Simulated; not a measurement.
# Ti2Sn: structure types compared, part 2 of 4

Which of 2 starting structures gives the lowest energy for Ti2Sn? Each is relaxed alike.

DFT PBE, scalar-relativistic, plane waves, PAW.

## 4. The relaxation (candidate A)

input.yaml reads:

```yaml
crystal:
  lattice:
    - [4.752174638, 0.0, 0.0]
    - [-2.376087319, 4.1155039597, 0.0]
    - [0.0, 0.0, 5.6480534467]
  atoms:
    - { symbol: Ti, position: [0.3333333333, 0.6666666667, 0.75] }
    - { symbol: Ti, position: [0.6666666667, 0.3333333333, 0.25] }
    - { symbol: Ti, position: [0.0, 0.0, 0.0] }
    - { symbol: Ti, position: [0.0, 0.0, 0.5] }
    - { symbol: Sn, position: [0.3333333333, 0.6666666667, 0.25] }
    - { symbol: Sn, position: [0.6666666667, 0.3333333333, 0.75] }
basis:
  ecutwfc: 420
kpoints:
  mp_grid: { grid: [12, 12, 8] }
hamiltonian:
  xc: pbe
scf:
  occupations: { method: gaussian, width: 0.1 }
output:
  forces: true
  stress: true
  eigenvalues: true
relax:
  adjacent_minimum: "off"
  f_tol: 0.01
  max_steps: 80
  cell: { stress_tol: 0.05 }
```

Started as:

```bash
> dft run input.yaml --threads 1 --pin off --max-ram 2560MiB --backend cpu --events-out ev --progress --plain --runs-dir out
```

The program printed:

```text
Warning: RAYON_NUM_THREADS=1 ignored (pool sized by the plan → 1); use --threads N
Engine: dft, x86_64-unknown-linux-gnu
Pseudopotentials: kind: paw
Pseudopotential: Ti, paw, valence charge 12, recommended cutoff 420 eV (normal), Ti.paw
Pseudopotential: Sn, paw, valence charge 14, recommended cutoff 420 eV (normal), Sn.paw
Functional definition: PBE
  parameter kappa = 0.804
  parameter beta = 0.06672455060314922
  exchange = pbe_x(kappa = kappa, mu = beta*pi^2/3)
  correlation = pbe_c(beta = beta)
Crystal: 6 atoms, lattice volume = 110.462 Å³
Basis set: ecut = 420 eV, 2173 PW (Γ), exchange–correlation on 64×64×80 points (8 copies of the dense FFT grid, shifted against one another)
Bands: 46, of which v1, the nominal top of the filled ones, is band 38 counted from 1 (37 counted from 0)
Symmetry: 24 space group operations
Space group: P63/mmc (ITA 194), of the structure as read, at distance tolerance 4.8e-5 Å
k-points: 95 of 1152
Non-local potential: Ti, projectors of the file, l = 0: 3, l = 1: 2, l = 2: 3, l = 3: 1
Non-local potential: Sn, projectors of the file, l = 0: 2, l = 1: 2, l = 2: 2, l = 3: 2
PAW form: soft (Blöchl's): semilocal exchange-correlation on the pseudo side does not see the compensation charge
PAW one-centre angular grid: Ti, 590 points (default); XC on 64 Gauss nodes
PAW one-centre angular grid: Sn, 590 points (default); XC on 64 Gauss nodes
Initial density: superposition of atomic densities (neutral atoms: chi_scale 0, normalization atom), corrected by the library's trained network
Initial wavefunctions: pseudopotential atomic-orbital guess
Functional: x = pbe(κ = 0.804, μ = 0.2195149727645171), c = pbe(β = 0.06672455060314922)
SCF iter   1: F=—  HF=-22049.084812 eV  |F-HF|=—  |Δ(HF+E_count)|=         —  Δρ=3.99e-3  dr2=2.66e-2  ethr=1.77e-3  ⟨swp⟩=6.3  Hψ=17979  notcnv=0
preconditioner: auto → Kerker (q_TF=auto, 2.563 Å⁻¹)  [metal: Δε(μ)=0.006 eV  Ē_g=12.323 eV  σ=0.100 eV  W_gap=0.03  n_scr=22 (ndim 8)  ℏωp=23.4 eV  f_vac=0.000  D(μ)=2.35/eV (n_scr^D=20)]
SCF iter   2: F=—  HF=-22049.084141 eV  |F-HF|=—  |Δ(HF+E_count)|=   6.70e-4  Δρ=1.81e-3  dr2=3.75e-3  ethr=3.50e-5  ⟨swp⟩=2.0  Hψ=5616  notcnv=0  defer=3
SCF iter   3: F=—  HF=-22049.084181 eV  |F-HF|=—  |Δ(HF+E_count)|=   3.91e-5  Δρ=4.93e-4  dr2=2.10e-4  ethr=4.93e-6  ⟨swp⟩=2.0  Hψ=5128  notcnv=0  defer=3
SCF iter   4: F=—  HF=-22049.084195 eV  |F-HF|=—  |Δ(HF+E_count)|=   1.48e-5  Δρ=1.35e-4  dr2=1.84e-5  ethr=2.77e-7  ⟨swp⟩=2.0  Hψ=6462  notcnv=0  defer=3
SCF iter   5: F=—  HF=-22049.084097 eV  |F-HF|=—  |Δ(HF+E_count)|=   9.80e-5  Δρ=3.77e-5  dr2=9.86e-7  ethr=2.42e-8  ⟨swp⟩=2.1  Hψ=7588  notcnv=0  defer=3
SCF iter   6: F=-22049.084098 eV  HF=-22049.084098 eV  |F-HF|=4.06e-8  |Δ(HF+E_count)|=   1.41e-7  Δρ=9.70e-6  dr2=8.26e-8  ethr=1.32e-10  ⟨swp⟩=9.5  Hψ=17750  notcnv=0
SCF 1 converged in 6 iterations: F = -22049.084098 eV  dr2 = 8.26e-8
relax step   1: F+E_penalty+E_count = -22049.08409756 eV  Δ(F+E_penalty+E_count) = +0.000e0 eV  max|allowed force component| = 5.705e-17 eV/Å  Δτ_max = 0.0000 Å  P = -0.031 GPa  Ω = 110.462 Å³  (6 SCF iters, dr2 threshold 1.00e-7 eV, accepted)
Crystal: 6 atoms, lattice volume = 110.391 Å³
Initial density: handed on by an earlier stage of this run
Initial wavefunctions: those handed on with the density
iter 1 solved again at ethr=5.34e-8 eV; its pass at ethr=3.10e-3 eV (dr2=4.06e-5 eV) is discarded
SCF iter   1: F=—  HF=-22049.084227 eV  |F-HF|=—  |Δ(HF+E_count)|=         —  Δρ=1.99e-4  dr2=5.49e-5  ethr=5.34e-8  ⟨swp⟩=2.6  Hψ=20972  notcnv=0
preconditioner: auto → Kerker (q_TF=auto, 2.564 Å⁻¹)  [metal: Δε(μ)=0.016 eV  Ē_g=12.299 eV  σ=0.100 eV  W_gap=0.09  n_scr=22 (ndim 8)  ℏωp=23.4 eV  f_vac=0.000  D(μ)=2.30/eV (n_scr^D=20)]
SCF iter   2: F=—  HF=-22049.084125 eV  |F-HF|=—  |Δ(HF+E_count)|=   1.02e-4  Δρ=9.67e-5  dr2=1.16e-5  ethr=5.34e-8  ⟨swp⟩=1.3  Hψ=4429  notcnv=0
SCF iter   3: F=—  HF=-22049.084123 eV  |F-HF|=—  |Δ(HF+E_count)|=   2.65e-6  Δρ=2.58e-5  dr2=8.98e-7  ethr=1.52e-8  ⟨swp⟩=1.9  Hψ=4602  notcnv=0
iter 4 did not close the SCF: its close was put off for the readings that it lacked (scf_convergence_deferred on its scf_iter line)
SCF iter   4: F=-22049.084123 eV  HF=-22049.084123 eV  |F-HF|=3.16e-8  |Δ(HF+E_count)|=   2.37e-7  Δρ=5.61e-6  dr2=3.91e-8  ethr=1.18e-9  ⟨swp⟩=2.0  Hψ=5420  notcnv=0
iter 5 did not close the SCF: its close was put off for the readings that it lacked (scf_convergence_deferred on its scf_iter line)
SCF iter   5: F=-22049.084123 eV  HF=-22049.084123 eV  |F-HF|=1.64e-9  |Δ(HF+E_count)|=   6.08e-9  Δρ=1.73e-6  dr2=2.56e-9  ethr=5.14e-11  ⟨swp⟩=2.0  Hψ=7486  notcnv=0
SCF iter   6: F=-22049.084123 eV  HF=-22049.084123 eV  |F-HF|=6.55e-11  |Δ(HF+E_count)|=  3.27e-10  Δρ=4.31e-7  dr2=1.68e-10  ethr=3.36e-12  ⟨swp⟩=1.9  Hψ=15144  notcnv=0
SCF 2 converged in 6 iterations: F = -22049.084123 eV  dr2 = 1.68e-10
relax step   2: F+E_penalty+E_count = -22049.08412254 eV  Δ(F+E_penalty+E_count) = -2.498e-5 eV  max|allowed force component| = 4.086e-17 eV/Å  Δτ_max = 0.0000 Å  P = +0.036 GPa  Ω = 110.391 Å³  energy of the carried Pulay correction = +1.297e-5 eV  (6 SCF iters, dr2 threshold 5.78e-8 eV, accepted)
Crystal: 6 atoms, lattice volume = 110.430 Å³
iter 1 solved again at ethr=1.20e-8 eV; its pass at ethr=3.10e-3 eV (dr2=9.16e-6 eV) is discarded
SCF iter   1: F=—  HF=-22049.084239 eV  |F-HF|=—  |Δ(HF+E_count)|=         —  Δρ=9.04e-5  dr2=1.21e-5  ethr=1.20e-8  ⟨swp⟩=2.6  Hψ=20915  notcnv=0
preconditioner: auto → Kerker (q_TF=auto, 2.564 Å⁻¹)  [metal: Δε(μ)=0.017 eV  Ē_g=12.300 eV  σ=0.100 eV  W_gap=0.10  n_scr=22 (ndim 8)  ℏωp=23.4 eV  f_vac=0.000  D(μ)=2.31/eV (n_scr^D=20)]
SCF iter   2: F=—  HF=-22049.084144 eV  |F-HF|=—  |Δ(HF+E_count)|=   9.51e-5  Δρ=4.36e-5  dr2=2.48e-6  ethr=1.20e-8  ⟨swp⟩=1.3  Hψ=4431  notcnv=0
SCF iter   3: F=—  HF=-22049.084143 eV  |F-HF|=—  |Δ(HF+E_count)|=   5.64e-7  Δρ=1.19e-5  dr2=1.97e-7  ethr=3.26e-9  ⟨swp⟩=1.9  Hψ=4641  notcnv=0
iter 4 did not close the SCF: its close was put off for the readings that it lacked (scf_convergence_deferred on its scf_iter line)
SCF iter   4: F=-22049.084143 eV  HF=-22049.084143 eV  |F-HF|=9.05e-9  |Δ(HF+E_count)|=   4.99e-8  Δρ=2.99e-6  dr2=1.02e-8  ethr=2.59e-10  ⟨swp⟩=2.0  Hψ=5664  notcnv=0
iter 5 did not close the SCF: its close was put off for the readings that it lacked (scf_convergence_deferred on its scf_iter line)
SCF iter   5: F=-22049.084143 eV  HF=-22049.084143 eV  |F-HF|=2.73e-10  |Δ(HF+E_count)|=   2.44e-9  Δρ=8.18e-7  dr2=5.95e-10  ethr=1.34e-11  ⟨swp⟩=2.0  Hψ=7769  notcnv=0
SCF iter   6: F=-22049.084143 eV  HF=-22049.084143 eV  |F-HF|=1.82e-11  |Δ(HF+E_count)|=  1.46e-11  Δρ=1.98e-7  dr2=3.22e-11  ethr=1.00e-12  ⟨swp⟩=1.8  Hψ=10382  notcnv=0
SCF 3 converged in 6 iterations: F = -22049.084143 eV  dr2 = 3.22e-11
relax step   3: F+E_penalty+E_count = -22049.08414342 eV  Δ(F+E_penalty+E_count) = -2.088e-5 eV  max|allowed force component| = 3.547e-17 eV/Å  Δτ_max = 0.0000 Å  P = -0.001 GPa  Ω = 110.430 Å³  energy of the carried Pulay correction = +5.629e-6 eV  (6 SCF iters, dr2 threshold 4.46e-8 eV, accepted)
Initial wavefunctions: pseudopotential atomic-orbital guess (no wavefunctions were taken with the density)
iter 1 solved again at ethr=3.10e-7 eV; its pass at ethr=3.10e-3 eV (dr2=2.36e-4 eV) is discarded
SCF iter   1: F=—  HF=-22049.084233 eV  |F-HF|=—  |Δ(HF+E_count)|=         —  Δρ=1.22e-6  dr2=9.74e-10  ethr=3.10e-7  ⟨swp⟩=3.5  Hψ=28620  notcnv=0
eigensolver tolerance schedule: the retry pair's looser diagonalisation over-reported the residual by 242198.80 of it (diagonalisation noise at an unbounded share of the residual, at the tolerance the schedule requests for it); recorded, not acted on — ethr = c·dr2/N_el stays at c = 1.0e-1
preconditioner: auto → Kerker (q_TF=auto, 2.564 Å⁻¹)  [metal: Δε(μ)=0.017 eV  Ē_g=12.299 eV  σ=0.100 eV  W_gap=0.09  n_scr=22 (ndim 8)  ℏωp=23.4 eV  f_vac=0.000  D(μ)=2.31/eV (n_scr^D=20)]
SCF iter   2: F=—  HF=-22049.084139 eV  |F-HF|=—  |Δ(HF+E_count)|=   9.43e-5  Δρ=7.96e-7  dr2=3.97e-10  ethr=1.28e-12  ⟨swp⟩=4.1  Hψ=10690  notcnv=0
SCF iter   3: F=—  HF=-22049.084139 eV  |F-HF|=—  |Δ(HF+E_count)|=    0.00e0  Δρ=5.25e-7  dr2=1.41e-10  ethr=1.00e-12  ⟨swp⟩=1.0  Hψ=4370  notcnv=0
iter 4 did not close the SCF: its close was put off for the readings that it lacked (scf_convergence_deferred on its scf_iter line)
SCF iter   4: F=-22049.084139 eV  HF=-22049.084139 eV  |F-HF|=1.09e-11  |Δ(HF+E_count)|=  6.18e-11  Δρ=8.68e-8  dr2=7.12e-12  ethr=1.00e-12  ⟨swp⟩=2.0  Hψ=4951  notcnv=0
iter 5 did not close the SCF: its close was put off for the readings that it lacked (scf_convergence_deferred on its scf_iter line)
SCF iter   5: F=-22049.084139 eV  HF=-22049.084139 eV  |F-HF|=7.28e-12  |Δ(HF+E_count)|=  3.64e-12  Δρ=4.97e-8  dr2=2.30e-12  ethr=1.00e-12  ⟨swp⟩=1.0  Hψ=4370  notcnv=0
iter 6 did not close the SCF: its close was put off for the readings that it lacked (scf_convergence_deferred on its scf_iter line)
SCF iter   6: F=-22049.084139 eV  HF=-22049.084139 eV  |F-HF|=7.28e-12  |Δ(HF+E_count)|=  7.28e-12  Δρ=1.99e-8  dr2=2.61e-13  ethr=1.00e-12  ⟨swp⟩=1.0  Hψ=4370  notcnv=0
iter 7 did not close the SCF: its close was put off for the readings that it lacked (scf_convergence_deferred on its scf_iter line)
SCF iter   7: F=-22049.084139 eV  HF=-22049.084139 eV  |F-HF|=3.64e-12  |Δ(HF+E_count)|=  1.09e-11  Δρ=1.11e-8  dr2=8.11e-14  ethr=1.00e-12  ⟨swp⟩=1.0  Hψ=4370  notcnv=0
SCF iter   8: F=-22049.084139 eV  HF=-22049.084139 eV  |F-HF|=3.64e-12  |Δ(HF+E_count)|=  7.28e-12  Δρ=4.79e-9  dr2=1.61e-14  ethr=1.00e-12  ⟨swp⟩=1.1  Hψ=9152  notcnv=0
SCF 4 converged in 8 iterations: F = -22049.084139 eV  dr2 = 1.61e-14
relax step   4: F+E_penalty+E_count = -22049.08413866 eV  Δ(F+E_penalty+E_count) = +4.760e-6 eV  max|allowed force component| = 3.084e-17 eV/Å  Δτ_max = 0.0000 Å  P = -0.002 GPa  Ω = 110.430 Å³  stress off target by 1.61e-3 GPa  SCF on the basis re-selected at this cell (its energy is not comparable with the rows above)  (8 SCF iters)
basis re-selected at this cell: Δ(F+E_penalty+E_count) = +4.760e-6 eV, ΔP = -0.000 GPa vs the last step (what re-selecting the basis moved, of the pressure what is left beyond the Pulay correction that the steps carried, after the strain that the cell walked since its last selection, with what the two solves' SCF thresholds leave and, on support functions, any second-order correction that the steps lacked; it is no measure of the basis error at this ecutwfc). This SCF's stress stands 1.61e-3 GPa from its target on what of the cell is left free (relax.cell.stress_tol is 5.00e-2 GPa) and its largest allowed force component is 3.08e-17 eV/Å (relax.f_tol is 1.00e-2 eV/Å): within both
SCF converged after 8 iterations
Free energy (F): -22049.084139 eV
Harris-Foulkes:  -22049.084139 eV  (|F-HF|=3.64e-12)
Internal energy: -22049.072570 eV  (E = F + TS)
E sigma→0 (E₀):  -22049.078354 eV
Entropy (-TS):   -0.011568 eV (-1.928 meV/atom)
Fermi energy:    14.129320 eV
--- Per-component energies (eV) ---
  E_band       = -669.983026
  E_kinetic    = 1469.714722
  E_local      = -4523.635218  (includes V_loc(G=0)·N_el)
  E_nonlocal   = -27.416927
  E_hartree    = 2250.165589
  E_xc         = -1156.273752
  E_vxc        = -682.479041  (∫ρ·V_xc dr)
  E_paw        = -12470.931687  (= ΣΔE_a)
  E_vpaw       = -1406.498226  (= ΣTr[D̂ρ^β])
  E_aug_tail   = 0.000494  (compensation charges beyond the density's cutoff)
  E_ewald      = -7590.695792
  E_smearing   = -0.011568  (= −TS)
  E_closure    = 0.000000  (closes the sum)
  Σ components = -22049.084139   (vs F -22049.084139, Δ=0.00e0)
--- Forces (eV/Å), atoms counted from 1 ---
  atom   1  Ti    -0.00000000    -0.00000000    -0.00000000
  atom   2  Ti    -0.00000000     0.00000000     0.00000000
  atom   3  Ti     0.00000000    -0.00000000     0.00000000
  atom   4  Ti     0.00000000     0.00000000     0.00000000
  atom   5  Sn     0.00000000    -0.00000000    -0.00000000
  atom   6  Sn    -0.00000000     0.00000000     0.00000000
  max |Σ_I F_I| component: 2.31e-17 eV/Å
--- Stress (GPa, compression-positive) ---
       -0.001613       0.000000      -0.000000
        0.000000      -0.001613       0.000000
       -0.000000       0.000000      -0.001283
  P = ⅓ Tr σ = -0.0015 GPa (-0.015 kbar)
--- Band table (eV; the first three rows and the last of 95) ---
  k-point 0: bands = ["-42.8059", "-42.7974", "-42.6513", "-42.6007", "-19.2338", "-19.2108", "-19.1055", "-19.1055", "-19.0838", "-19.0445", "-19.0445", "-18.9055", "-18.9055", "-18.8876", "-18.8876", "-18.6222", "-7.0281", "-7.0256", "-6.9766", "-6.9766", "-6.9481", "-6.9481", "-6.9439", "-6.9439", "-6.9323", "-6.9323", "4.2225", "7.0834", "10.0032", "10.9685", "10.9685", "12.3019", "12.3019", "12.7493", "13.0102", "13.0102", "13.2384", "13.2384", "15.0117", "15.0117", "15.2908", "15.5047", "16.0302", "16.0302", "16.2529", "16.2529"]
  k-point 1: bands = ["-42.8055", "-42.7977", "-42.6495", "-42.6027", "-19.2336", "-19.2123", "-19.1033", "-19.1033", "-19.0665", "-19.0470", "-19.0470", "-18.9047", "-18.9047", "-18.8882", "-18.8882", "-18.6402", "-7.0258", "-7.0234", "-6.9753", "-6.9753", "-6.9492", "-6.9492", "-6.9435", "-6.9435", "-6.9326", "-6.9326", "4.3002", "6.9108", "10.1353", "10.9885", "10.9885", "12.1423", "12.1423", "12.7929", "13.1447", "13.1447", "13.2630", "13.2630", "14.9353", "15.0694", "15.0694", "15.5707", "16.0354", "16.0354", "16.2216", "16.2216"]
  k-point 2: bands = ["-42.8044", "-42.7984", "-42.6442", "-42.6083", "-19.2327", "-19.2162", "-19.0970", "-19.0970", "-19.0540", "-19.0540", "-19.0172", "-18.9025", "-18.9025", "-18.8900", "-18.8900", "-18.6912", "-7.0200", "-7.0181", "-6.9718", "-6.9718", "-6.9521", "-6.9521", "-6.9422", "-6.9422", "-6.9337", "-6.9337", "4.5293", "6.4761", "10.4917", "11.0516", "11.0516", "11.8511", "11.8511", "12.7879", "13.3304", "13.3304", "13.3511", "13.3511", "14.3587", "15.2335", "15.2335", "15.5722", "16.0503", "16.0503", "16.1403", "16.1403"]
  k-point 94: bands = ["-42.7984", "-42.7984", "-42.6291", "-42.6291", "-19.2462", "-19.2462", "-19.0861", "-19.0861", "-19.0627", "-19.0627", "-18.9341", "-18.9341", "-18.8667", "-18.8667", "-18.8332", "-18.8332", "-7.0058", "-7.0058", "-6.9591", "-6.9591", "-6.9563", "-6.9563", "-6.9524", "-6.9524", "-6.9504", "-6.9504", "6.4693", "6.4693", "9.6260", "9.6260", "10.5617", "10.5617", "12.3261", "12.3261", "13.8076", "13.8076", "13.8213", "13.8213", "14.2687", "14.2687", "14.8076", "14.8076", "15.5061", "15.5061", "15.7428", "15.7428"]
--- Relaxed structure (3 steps of the walk, 3 accepted, 1 SCFs on fresh bases) ---
  F+E_penalty+E_count = -22049.08413866 eV   max|allowed force component| = 3.084e-17 eV/Å   (the final SCF, on the basis selected at the relaxed cell)
  cell:  # Å, volume = 110.4301 Å³
    - [4.753113381740272, 9.537432505453457e-35, -4.7687162527267285e-35]
    - [-2.376556690870136, 4.1163169356548375, -3.7269115875896225e-20]
    - [-5.667713482637277e-35, -5.1147553358919054e-20, 5.644173553971506]
  atoms:
    - { symbol: Ti, position: [0.3333333333333333, 0.6666666666666666, 0.75] }
    - { symbol: Ti, position: [0.6666666666666666, 0.3333333333333333, 0.25] }
    - { symbol: Ti, position: [1.1821087154582938e-36, -8.61193698975052e-36, 2.5899850774452556e-38] }
    - { symbol: Ti, position: [-3.009265538105056e-36, -1.128474576789396e-35, 0.5] }
    - { symbol: Sn, position: [0.3333333333333333, 0.6666666666666666, 0.25] }
    - { symbol: Sn, position: [0.6666666666666666, 0.3333333333333333, 0.75] }
```

Wall time 74 s (1 thread of Intel Xeon 6975P-C (Granite Rapids), shared host); peak memory 0.66 GiB.

Step by step:

```csv
step,E - E(step 1) (eV/cell),largest force component (eV/Å),pressure (GPa),volume (Å³)
1,0.0000,0.0000,-0.03,110.46
2,0.0000,0.0000,0.04,110.39
3,0.0000,0.0000,0.00,110.43
4,0.0000,0.0000,0.00,110.43
```

Step 1 is the start. Step 4 repeats the geometry before it on a plane-wave basis chosen anew for that cell, so its energy need not be comparable with the rows above.

|  | before | after | change |
| --- | --- | --- | --- |
| a (Å) | 4.752 | 4.753 | 0.0 % |
| b (Å) | 4.752 | 4.753 | 0.0 % |
| c (Å) | 5.648 | 5.644 | -0.1 % |
| volume (Å³/atom) | 18.41 | 18.41 | 0.0 % |
| shortest distance (Å) | 2.744 | 2.744 | 0.0 % |
| space group (0.01 Å) | P6_3/mmc | P6_3/mmc | same |

Forces and stress were held to the start's 24 operations: a distortion of lower symmetry was not tested.

## 5. Changed: mp_grid.grid [8, 8, 5], hubbard.sites [{species: Ti, l: d, u_eff: 5.0}], hubbard.double_counting amf, n_extra_bands 8

input.yaml reads:

```yaml
crystal:
  lattice:
    - [4.7531133817, 0.0, 0.0]
    - [-2.3765566909, 4.1163169357, 0.0]
    - [0.0, 0.0, 5.644173554]
  atoms:
    - { symbol: Ti, position: [0.3333333333, 0.6666666667, 0.75] }
    - { symbol: Ti, position: [0.6666666667, 0.3333333333, 0.25] }
    - { symbol: Ti, position: [0.0, 0.0, 0.0] }
    - { symbol: Ti, position: [0.0, 0.0, 0.5] }
    - { symbol: Sn, position: [0.3333333333, 0.6666666667, 0.25] }
    - { symbol: Sn, position: [0.6666666667, 0.3333333333, 0.75] }
basis:
  ecutwfc: 420
kpoints:
  mp_grid: { grid: [8, 8, 5] }
hamiltonian:
  xc: pbe
  hubbard: { sites: [{ species: Ti, l: d, u_eff: 5.0 }], double_counting: amf }
scf:
  occupations: { method: gaussian, width: 0.1 }
  n_extra_bands: 8
output:
  forces: true
  eigenvalues: true
  stress: true
```

Started as:

```bash
> dft run input.yaml --threads 1 --pin off --max-ram 2560MiB --backend cpu --events-out ev --progress --plain --runs-dir out
```

The program printed (excerpt; [...] marks lines left out):

```text
Warning: RAYON_NUM_THREADS=1 ignored (pool sized by the plan → 1); use --threads N
Ti: projections on atomic orbitals take those of the free atom [Ne] 3s2 3p6 3d2 4s2, of charge +0.00 (hamiltonian.pseudopotentials.projection_atoms); the dataset's partial waves leave at most 4.1e-7 of an orbital's norm unspanned inside its sphere
[...]
  atom   3  Ti     0.00000000     0.00000000    -0.00000000
  atom   4  Ti     0.00000000     0.00000000     0.00000000
  atom   5  Sn    -0.00000000     0.00000000     0.00000000
  atom   6  Sn     0.00000000    -0.00000000    -0.00000000
[...]
--- Stress (GPa, compression-positive) ---
        3.798254       0.000000       0.000000
        0.000000       3.798254       0.000000
        0.000000       0.000000       5.253905
  P = ⅓ Tr σ = 4.2835 GPa (42.835 kbar)
--- Band table (eV; the first three rows and the last of 30) ---
[...]
Occupation matrices written to <dir>
```

Run time: 11 s. Hardware: 1 thread of Intel Xeon 6975P-C (Granite Rapids), shared host; peak memory 0.56 GiB.

```tsv
run	ending	energy change	pressure (GPa)	gap (eV)	force (eV/Å)	cycles	time
step 4	converged	0	0.0	0.00	0.00	-	74 s
variant	converged	-268.3 meV/atom (U changed: no physical gain or loss)	4.3	0.00	0.00	17	11 s
```

Changing the k-point mesh and Hubbard U moves the energy by -268.3 meV/atom, and the pressure goes from 0.0 to 4.3 GPa. The U term adds an energy of its own, so the shift says nothing about which run is better.

## 6. Candidate B: CaCl2 type (Pnnm, No. 58)

It takes space group Pnnm (No. 58, orthorhombic). Conventional cell: a = 5.409 Å, b = 5.574 Å, c = 3.641 Å, α = 90.00°, β = 90.00°, γ = 90.00°. Ti (site symmetry m) is surrounded by 3 Sn at 2.34 to 2.40 Å. Sn (site symmetry 2/m) has 6 Ti at 2.34 to 2.40 Å as nearest neighbours.

```cif
data_structure
_symmetry_space_group_name_H-M 'Pnnm'
_symmetry_Int_Tables_number 58
_cell_length_a 5.4094
_cell_length_b 5.5741
_cell_length_c 3.6410
_cell_angle_alpha 90.000
_cell_angle_beta 90.000
_cell_angle_gamma 90.000
_cell_volume 109.79
loop_
_atom_site_label
_atom_site_type_symbol
_atom_site_symmetry_multiplicity
_atom_site_Wyckoff_symbol
_atom_site_fract_x
_atom_site_fract_y
_atom_site_fract_z
_atom_site_occupancy
Ti1 Ti 4 g 0.22500 0.82500 0.50000 1
Sn1 Sn 2 a 0.50000 0.50000 0.50000 1
```

## 7. Probe: one point at the start (candidate B)

input.yaml reads:

```yaml
crystal:
  lattice:
    - [5.4094309578, 0.0, 0.0]
    - [0.0, 5.5741411953, 0.0]
    - [0.0, 0.0, 3.6409631447]
  atoms:
    - { symbol: Ti, position: [0.225, 0.825, 0.5] }
    - { symbol: Ti, position: [0.725, 0.675, 0.0] }
    - { symbol: Ti, position: [0.775, 0.175, 0.5] }
    - { symbol: Ti, position: [0.275, 0.325, 0.0] }
    - { symbol: Sn, position: [0.5, 0.5, 0.5] }
    - { symbol: Sn, position: [0.0, 0.0, 0.0] }
basis:
  ecutwfc: 420
kpoints:
  mp_grid: { grid: [4, 4, 6] }
hamiltonian:
  xc: pbe
scf:
  occupations: { method: gaussian, width: 0.1 }
  lower_state_search: "off"
output:
  forces: true
  stress: true
  eigenvalues: true
```

Started as:

```bash
> dft run input.yaml --threads 1 --pin off --max-ram 2560MiB --backend cpu --events-out ev --progress --plain --runs-dir out
```

The program printed (excerpt; [...] marks lines left out):

```text
Warning: RAYON_NUM_THREADS=1 ignored (pool sized by the plan → 1); use --threads N
[...]
[... 4 set-up lines as earlier in the session ...]
[...]
Crystal: 6 atoms, lattice volume = 109.786 Å³
[...]
  atom   3  Ti    -0.78552650    -0.53617581     0.00000000
  atom   4  Ti    -0.78552650     0.53617581     0.00000000
  atom   5  Sn     0.00000000     0.00000000     0.00000000
  atom   6  Sn     0.00000000     0.00000000     0.00000000
[...]
--- Stress (GPa, compression-positive) ---
       44.775258       0.000000       0.000000
        0.000000      43.231016       0.000000
        0.000000       0.000000      46.917452
  P = ⅓ Tr σ = 44.9746 GPa (449.746 kbar)
--- Band table (eV; the first three rows and the last of 36) ---
[...]
```

It took 6.2 s on 1 thread of Intel Xeon 6975P-C (Granite Rapids), shared host; peak memory 0.47 GiB.

The probe gives pressure 45.0 GPa, largest force 0.95 eV/Å, gap on this mesh none (metal). With stress or forces this large, a rough relaxation on a coarse mesh goes ahead of the careful one.

(Part 2 of 4 ends here.)
